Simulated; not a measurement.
**The cobalt atom (quartet): density functionals in def2-TZVP**

Aim: run the cobalt atom (quartet) with a set of functionals in one basis and compare levels, spin and time.

Program: an electronic-structure code, Gaussian basis. Level of theory: def2-TZVP, all electrons in the functionals, frozen cores in the correlation of double hybrids and RPA. These are calculated values, not measurements.

Plan: SPW92, PBE, BLYP, revPBE, r2SCAN, B97M-V, PBE0, B3LYP, r2SCANh, r2SCAN0, BHLYP, CAM-B3LYP, wB97X-V, wB97M-V, HSE06, B2PLYP, PBE-QIDH, RPA-PBE.

**1. The atom**

A free atom, in its lowest state of this spin that the program finds.

1 atom, charge 0, spin multiplicity 4.

No dispersion term is added; B97M-V, wB97X-V, wB97M-V hold VV10 nonlocal correlation. B3LYP takes the VWN-RPA correlation. HSE06 is the plane-wave form.

**2. SPW92 (unrestricted)**

in.yaml

```yaml
crystal:
  periodic: [false, false, false]
  atoms:
    - {symbol: Co, position_ang: [0.000000, 0.000000, 0.000000]}
basis:
  gaussian: {orbitals: def2-TZVP}
magnetization: {spin_polarized: true, initial_magnetization: 3}
hamiltonian: {xc: {name: SPW92}}
```

Run with:

```console
$ dft run in.yaml --threads 1 --pin off --events-out ev --progress --plain --max-ram 2393MiB
```

Standard output:

```text
Functional definition: SPW92
  name "SPW92"
  cite "Dirac, Proc. Camb. Phil. Soc. 26, 376 (1930) doi:10.1017/S0305004100016108"
  cite "Slater, Phys. Rev. 81, 385 (1951) doi:10.1103/PhysRev.81.385"
  cite "Perdew & Wang, Phys. Rev. B 45, 13244 (1992) doi:10.1103/PhysRevB.45.13244"
  exchange = slater_x
  correlation = pw_c
439 factors; their error is unknown
mean field evaluation 1: about -37548.9326 eV, gradient 5.5e1 eV
mean field evaluation 2: about -37255.0549 eV, gradient 2.6e2 eV
mean field evaluation 4: about -37549.6410 eV, gradient 4.6e1 eV
mean field evaluation 8: about -37554.8572 eV, gradient 1.1e1 eV
mean field evaluation 16: about -37555.6223 eV, gradient 8.5e-2 eV
mean field evaluation 32: about -37555.6174 eV, gradient 1.5e-4 eV
mean field evaluation 64: about -37555.4758 eV, gradient 2.3e-3 eV
mean field evaluation 96: about -37555.6131 eV, gradient 2.2e-5 eV
mean field evaluation 128: about -37555.6145 eV, gradient 1.7e-1 eV
mean field evaluation 160: about -37555.6174 eV, gradient 1.2e-5 eV
mean field evaluation 192: about -37555.6158 eV, gradient 3.9e-2 eV
mean field evaluation 224: about -37555.6161 eV, gradient 9.3e-3 eV
mean field evaluation 256: about -37555.5323 eV, gradient 1.2e0 eV
mean field -37555.61737755 eV, -1380.1434825133 hartree, gradient 6.8e-6 eV, S^2 3.751911; 10 other end points of the search recorded, 0 dependent functions left out
reference -37555.61740258 eV, -1380.1434834331 hartree; 15, 12 occupied and 30, 33 virtual orbitals, 439 factors
Total energy: -37555.61740258 eV, -1380.1434834331 hartree
```

Run time: 2.6 s. Hardware: 1 thread of AMD EPYC 9R45, shared host.

From the report: ⟨S²⟩ of the determinant 3.752 (pure quartet: 3.75).

**3. PBE (unrestricted)**

in.yaml, as its differences from that of step 2:

```diff
@@ -7,2 +7,3 @@
 magnetization: {spin_polarized: true, initial_magnetization: 3}
-hamiltonian: {xc: {name: SPW92}}
+hamiltonian: {xc: {name: PBE}}
+output: {orbitals: {seedname: orbitals}}
```

Same command.

Standard output, cut to the lines that bear on the results:

```text
Functional definition: PBE
  name "PBE"
  cite "Perdew, Burke & Ernzerhof, Phys. Rev. Lett. 77, 3865 (1996) doi:10.1103/PhysRevLett.77.3865"
  parent pbe
[...]
439 factors; their error is unknown
[...]
mean field -37619.31124431 eV, -1382.4841889435 hartree, gradient 7.6e-7 eV, S^2 3.751176; 11 other end points of the search recorded, 0 dependent functions left out
reference -37619.31127294 eV, -1382.4841899954 hartree; 15, 12 occupied and 30, 33 virtual orbitals, 439 factors
Total energy: -37619.31127294 eV, -1382.4841899954 hartree
```

Wall time 6.5 s (1 thread of AMD EPYC 9R45, shared host).

From the report: ⟨S²⟩ of the determinant 3.751 (pure quartet: 3.75).

**4. BLYP (unrestricted)**

in.yaml, as its differences from that of step 3:

```diff
@@ -7,3 +7,2 @@
 magnetization: {spin_polarized: true, initial_magnetization: 3}
-hamiltonian: {xc: {name: PBE}}
-output: {orbitals: {seedname: orbitals}}
+hamiltonian: {xc: {name: BLYP}}
```

The command is unchanged.

Standard output, cut to the lines that bear on the results:

```text
Functional definition: BLYP
  name "BLYP"
  cite "Becke, Phys. Rev. A 38, 3098 (1988) doi:10.1103/PhysRevA.38.3098"
  cite "Lee, Yang & Parr, Phys. Rev. B 37, 785 (1988) doi:10.1103/PhysRevB.37.785"
[...]
439 factors; their error is unknown
[...]
mean field -37628.10127808 eV, -1382.8072167264 hartree, gradient 2.2e-6 eV, S^2 3.752507; 16 other end points of the search recorded, 0 dependent functions left out
reference -37628.10147790 eV, -1382.8072240695 hartree; 15, 12 occupied and 30, 33 virtual orbitals, 439 factors
Total energy: -37628.10147790 eV, -1382.8072240695 hartree
```

It took 7 s on 1 thread of AMD EPYC 9R45, shared host.

From the report: ⟨S²⟩ of the determinant 3.753 (pure quartet: 3.75).

**5. revPBE (unrestricted)**

in.yaml, as its differences from that of step 4:

```diff
@@ -7,2 +7,2 @@
 magnetization: {spin_polarized: true, initial_magnetization: 3}
-hamiltonian: {xc: {name: BLYP}}
+hamiltonian: {xc: {name: revPBE}}
```

The command is unchanged.

Standard output, cut to the lines that bear on the results:

```text
Functional definition: revPBE
  name "revPBE"
  cite "Zhang & Yang, Phys. Rev. Lett. 80, 890 (1998) doi:10.1103/PhysRevLett.80.890"
  cite "Perdew, Burke & Ernzerhof, Phys. Rev. Lett. 77, 3865 (1996) doi:10.1103/PhysRevLett.77.3865"
[...]
439 factors; their error is unknown
[...]
mean field -37623.27070878 eV, -1382.6296965788 hartree, gradient 1.5e-6 eV, S^2 3.751778; 26 other end points of the search recorded, 0 dependent functions left out
reference -37623.27074405 eV, -1382.6296978750 hartree; 15, 12 occupied and 30, 33 virtual orbitals, 439 factors
Total energy: -37623.27074405 eV, -1382.6296978750 hartree
```

Wall time 10 s (1 thread of AMD EPYC 9R45, shared host).

From the report: ⟨S²⟩ of the determinant 3.752 (pure quartet: 3.75).

**6. r2SCAN (unrestricted)**

in.yaml, as its differences from that of step 5:

```diff
@@ -7,2 +7,2 @@
 magnetization: {spin_polarized: true, initial_magnetization: 3}
-hamiltonian: {xc: {name: revPBE}}
+hamiltonian: {xc: {name: r2SCAN}}
```

Same command.

Standard output, cut to the lines that bear on the results:

```text
Functional definition: r2SCAN
  name "r2SCAN"
  cite "Furness, Kaplan, Ning, Perdew & Sun, J. Phys. Chem. Lett. 11, 8208 (2020) doi:10.1021/acs.jpclett.0c02405"
  cite "Furness, Kaplan, Ning, Perdew & Sun, J. Phys. Chem. Lett. 11, 9248 (2020) doi:10.1021/acs.jpclett.0c03077"
  parent r2scan
[...]
439 factors; their error is unknown
[...]
mean field -37625.28472688 eV, -1382.7037103788 hartree, gradient 2.4e-6 eV, S^2 3.751024; 23 other end points of the search recorded, 0 dependent functions left out
reference -37625.28474279 eV, -1382.7037109637 hartree; 15, 12 occupied and 30, 33 virtual orbitals, 439 factors
Total energy: -37625.28474279 eV, -1382.7037109637 hartree
```

It took 23 s on 1 thread of AMD EPYC 9R45, shared host.

From the report: ⟨S²⟩ of the determinant 3.751 (pure quartet: 3.75).

**7. B97M-V (unrestricted)**

in.yaml, as its differences from that of step 6:

```diff
@@ -7,2 +7,2 @@
 magnetization: {spin_polarized: true, initial_magnetization: 3}
-hamiltonian: {xc: {name: r2SCAN}}
+hamiltonian: {xc: {name: B97M-V}}
```

Launched as before.

Standard output, cut to the lines that bear on the results:

```text
Functional definition: B97M-V
  name "B97M-V"
  cite "Mardirossian & Head-Gordon, J. Chem. Phys. 142, 074111 (2015) doi:10.1063/1.4907719"
  cite "Becke, J. Chem. Phys. 107, 8554 (1997) doi:10.1063/1.475007"
  cite "Vydrov & Van Voorhis, J. Chem. Phys. 133, 244103 (2010) doi:10.1063/1.3521275"
  # Of w^i u^j: cxij and so on, Table III.
[...]
  gx(w, u) = cx00 + cx01*u + cx02*u^2 + (cx10 + cx11*u)*w
  gss(w, u) = css00 + css02*u^2 + css10*w + (css32*w^3 + css42*w^4)*u^2
  gos(w, u) = cos00 + cos01*u + cos03*u^3 + cos10*w + cos32*w^3*u^2
[...]
      + integral(e_c_pw_mod_opposite_spin*gos(b97_w_opposite, b97_u_opposite)) + vv10(b, c)
439 factors; their error is unknown
[...]
mean field -37617.68845058 eV, -1382.4245523738 hartree, gradient 2.4e-6 eV, S^2 3.751793; 23 other end points of the search recorded, 0 dependent functions left out
reference -37617.68848971 eV, -1382.4245538118 hartree; 15, 12 occupied and 30, 33 virtual orbitals, 439 factors
Total energy: -37617.68848971 eV, -1382.4245538118 hartree
```

Wall time 40 s (1 thread of AMD EPYC 9R45, shared host).

From the report: ⟨S²⟩ of the determinant 3.752 (pure quartet: 3.75).

**8. PBE0 (unrestricted)**

in.yaml, as its differences from that of step 7:

```diff
@@ -7,2 +7,3 @@
 magnetization: {spin_polarized: true, initial_magnetization: 3}
-hamiltonian: {xc: {name: B97M-V}}
+hamiltonian: {xc: {name: PBE0}}
+output: {orbitals: {seedname: orbitals}}
```

Launched as before.

Standard output, cut to the lines that bear on the results:

```text
Functional definition: PBE0
  name "PBE0"
  cite "Adamo & Barone, J. Chem. Phys. 110, 6158 (1999) doi:10.1063/1.478522"
  cite "Perdew, Burke & Ernzerhof, Phys. Rev. Lett. 77, 3865 (1996) doi:10.1103/PhysRevLett.77.3865"
  parent pbe
[...]
302 factors; integrals over basis functions are off by at most 7.1e-5 eV
[...]
mean field -37619.48899050 eV, -1382.4907209954 hartree, gradient 2.7e-6 eV, S^2 3.750557; 4 other end points of the search recorded, 0 dependent functions left out
reference -37619.48901464 eV, -1382.4907218824 hartree; 15, 12 occupied and 30, 33 virtual orbitals, 302 factors
Total energy: -37619.48901464 eV, -1382.4907218824 hartree
```

It took 1.2 s on 1 thread of AMD EPYC 9R45, shared host.

From the report: ⟨S²⟩ of the determinant 3.751 (pure quartet: 3.75).

**9. B3LYP (unrestricted)**

in.yaml, as its differences from that of step 8:

```diff
@@ -7,3 +7,2 @@
 magnetization: {spin_polarized: true, initial_magnetization: 3}
-hamiltonian: {xc: {name: PBE0}}
-output: {orbitals: {seedname: orbitals}}
+hamiltonian: {xc: {name: B3LYP}}
```

Launched as before.

Standard output, cut to the lines that bear on the results:

```text
Functional definition: B3LYP
  name "B3LYP"
  cite "Stephens, Devlin, Chabalowski & Frisch, J. Phys. Chem. 98, 11623 (1994) doi:10.1021/j100096a001"
  cite "Becke, Phys. Rev. A 38, 3098 (1988) doi:10.1103/PhysRevA.38.3098"
  cite "Lee, Yang & Parr, Phys. Rev. B 37, 785 (1988) doi:10.1103/PhysRevB.37.785"
  cite "Vosko, Wilk & Nusair, Can. J. Phys. 58, 1200 (1980) doi:10.1139/p80-159"
[...]
302 factors; integrals over basis functions are off by at most 7.1e-5 eV
[...]
mean field -37626.99019607 eV, -1382.7663852155 hartree, gradient 2.4e-6 eV, S^2 3.751436; 5 other end points of the search recorded, 0 dependent functions left out
reference -37626.99035032 eV, -1382.7663908841 hartree; 15, 12 occupied and 30, 33 virtual orbitals, 302 factors
Total energy: -37626.99035032 eV, -1382.7663908841 hartree
```

Run time: 1.8 s. Hardware: 1 thread of AMD EPYC 9R45, shared host.

From the report: ⟨S²⟩ of the determinant 3.751 (pure quartet: 3.75).

**10. r2SCANh (unrestricted)**

in.yaml, as its differences from that of step 9:

```diff
@@ -7,2 +7,2 @@
 magnetization: {spin_polarized: true, initial_magnetization: 3}
-hamiltonian: {xc: {name: B3LYP}}
+hamiltonian: {xc: {name: r2SCANh}}
```

Launched as before.

Standard output, cut to the lines that bear on the results:

```text
Functional definition: r2SCANh
  name "r2SCANh"
  cite "Bursch, Neugebauer, Ehlert & Grimme, J. Chem. Phys. 156, 134105 (2022) doi:10.1063/5.0086040"
  cite "Furness, Kaplan, Ning, Perdew & Sun, J. Phys. Chem. Lett. 11, 8208 (2020) doi:10.1021/acs.jpclett.0c02405"
  cite "Furness, Kaplan, Ning, Perdew & Sun, J. Phys. Chem. Lett. 11, 9248 (2020) doi:10.1021/acs.jpclett.0c03077"
  parent r2scan
[...]
302 factors; integrals over basis functions are off by at most 7.1e-5 eV
[...]
mean field -37624.83206921 eV, -1382.6870755164 hartree, gradient 4.2e-6 eV, S^2 3.750570; 20 other end points of the search recorded, 0 dependent functions left out
reference -37624.83208194 eV, -1382.6870759841 hartree; 15, 12 occupied and 30, 33 virtual orbitals, 302 factors
Total energy: -37624.83208194 eV, -1382.6870759841 hartree
```

Run time: 12 s. Hardware: 1 thread of AMD EPYC 9R45, shared host.

From the report: ⟨S²⟩ of the determinant 3.751 (pure quartet: 3.75).

**11. r2SCAN0 (unrestricted)**

in.yaml, as its differences from that of step 10:

```diff
@@ -7,2 +7,2 @@
 magnetization: {spin_polarized: true, initial_magnetization: 3}
-hamiltonian: {xc: {name: r2SCANh}}
+hamiltonian: {xc: {name: r2SCAN0}}
```

Same command.

Standard output, cut to the lines that bear on the results:

```text
Functional definition: r2SCAN0
  name "r2SCAN0"
  cite "Bursch, Neugebauer, Ehlert & Grimme, J. Chem. Phys. 156, 134105 (2022) doi:10.1063/5.0086040"
  cite "Furness, Kaplan, Ning, Perdew & Sun, J. Phys. Chem. Lett. 11, 8208 (2020) doi:10.1021/acs.jpclett.0c02405"
  cite "Furness, Kaplan, Ning, Perdew & Sun, J. Phys. Chem. Lett. 11, 9248 (2020) doi:10.1021/acs.jpclett.0c03077"
  parent r2scan
[...]
302 factors; integrals over basis functions are off by at most 7.1e-5 eV
[...]
mean field -37624.18878331 eV, -1382.6634351957 hartree, gradient 1.1e-5 eV, S^2 3.750585; 4 other end points of the search recorded, 0 dependent functions left out
reference -37624.18879400 eV, -1382.6634355884 hartree; 15, 12 occupied and 30, 33 virtual orbitals, 302 factors
Total energy: -37624.18879400 eV, -1382.6634355884 hartree
```

Run time: 2.2 s. Hardware: 1 thread of AMD EPYC 9R45, shared host.

From the report: ⟨S²⟩ of the determinant 3.751 (pure quartet: 3.75).

(Continued in part 2 of 2.)
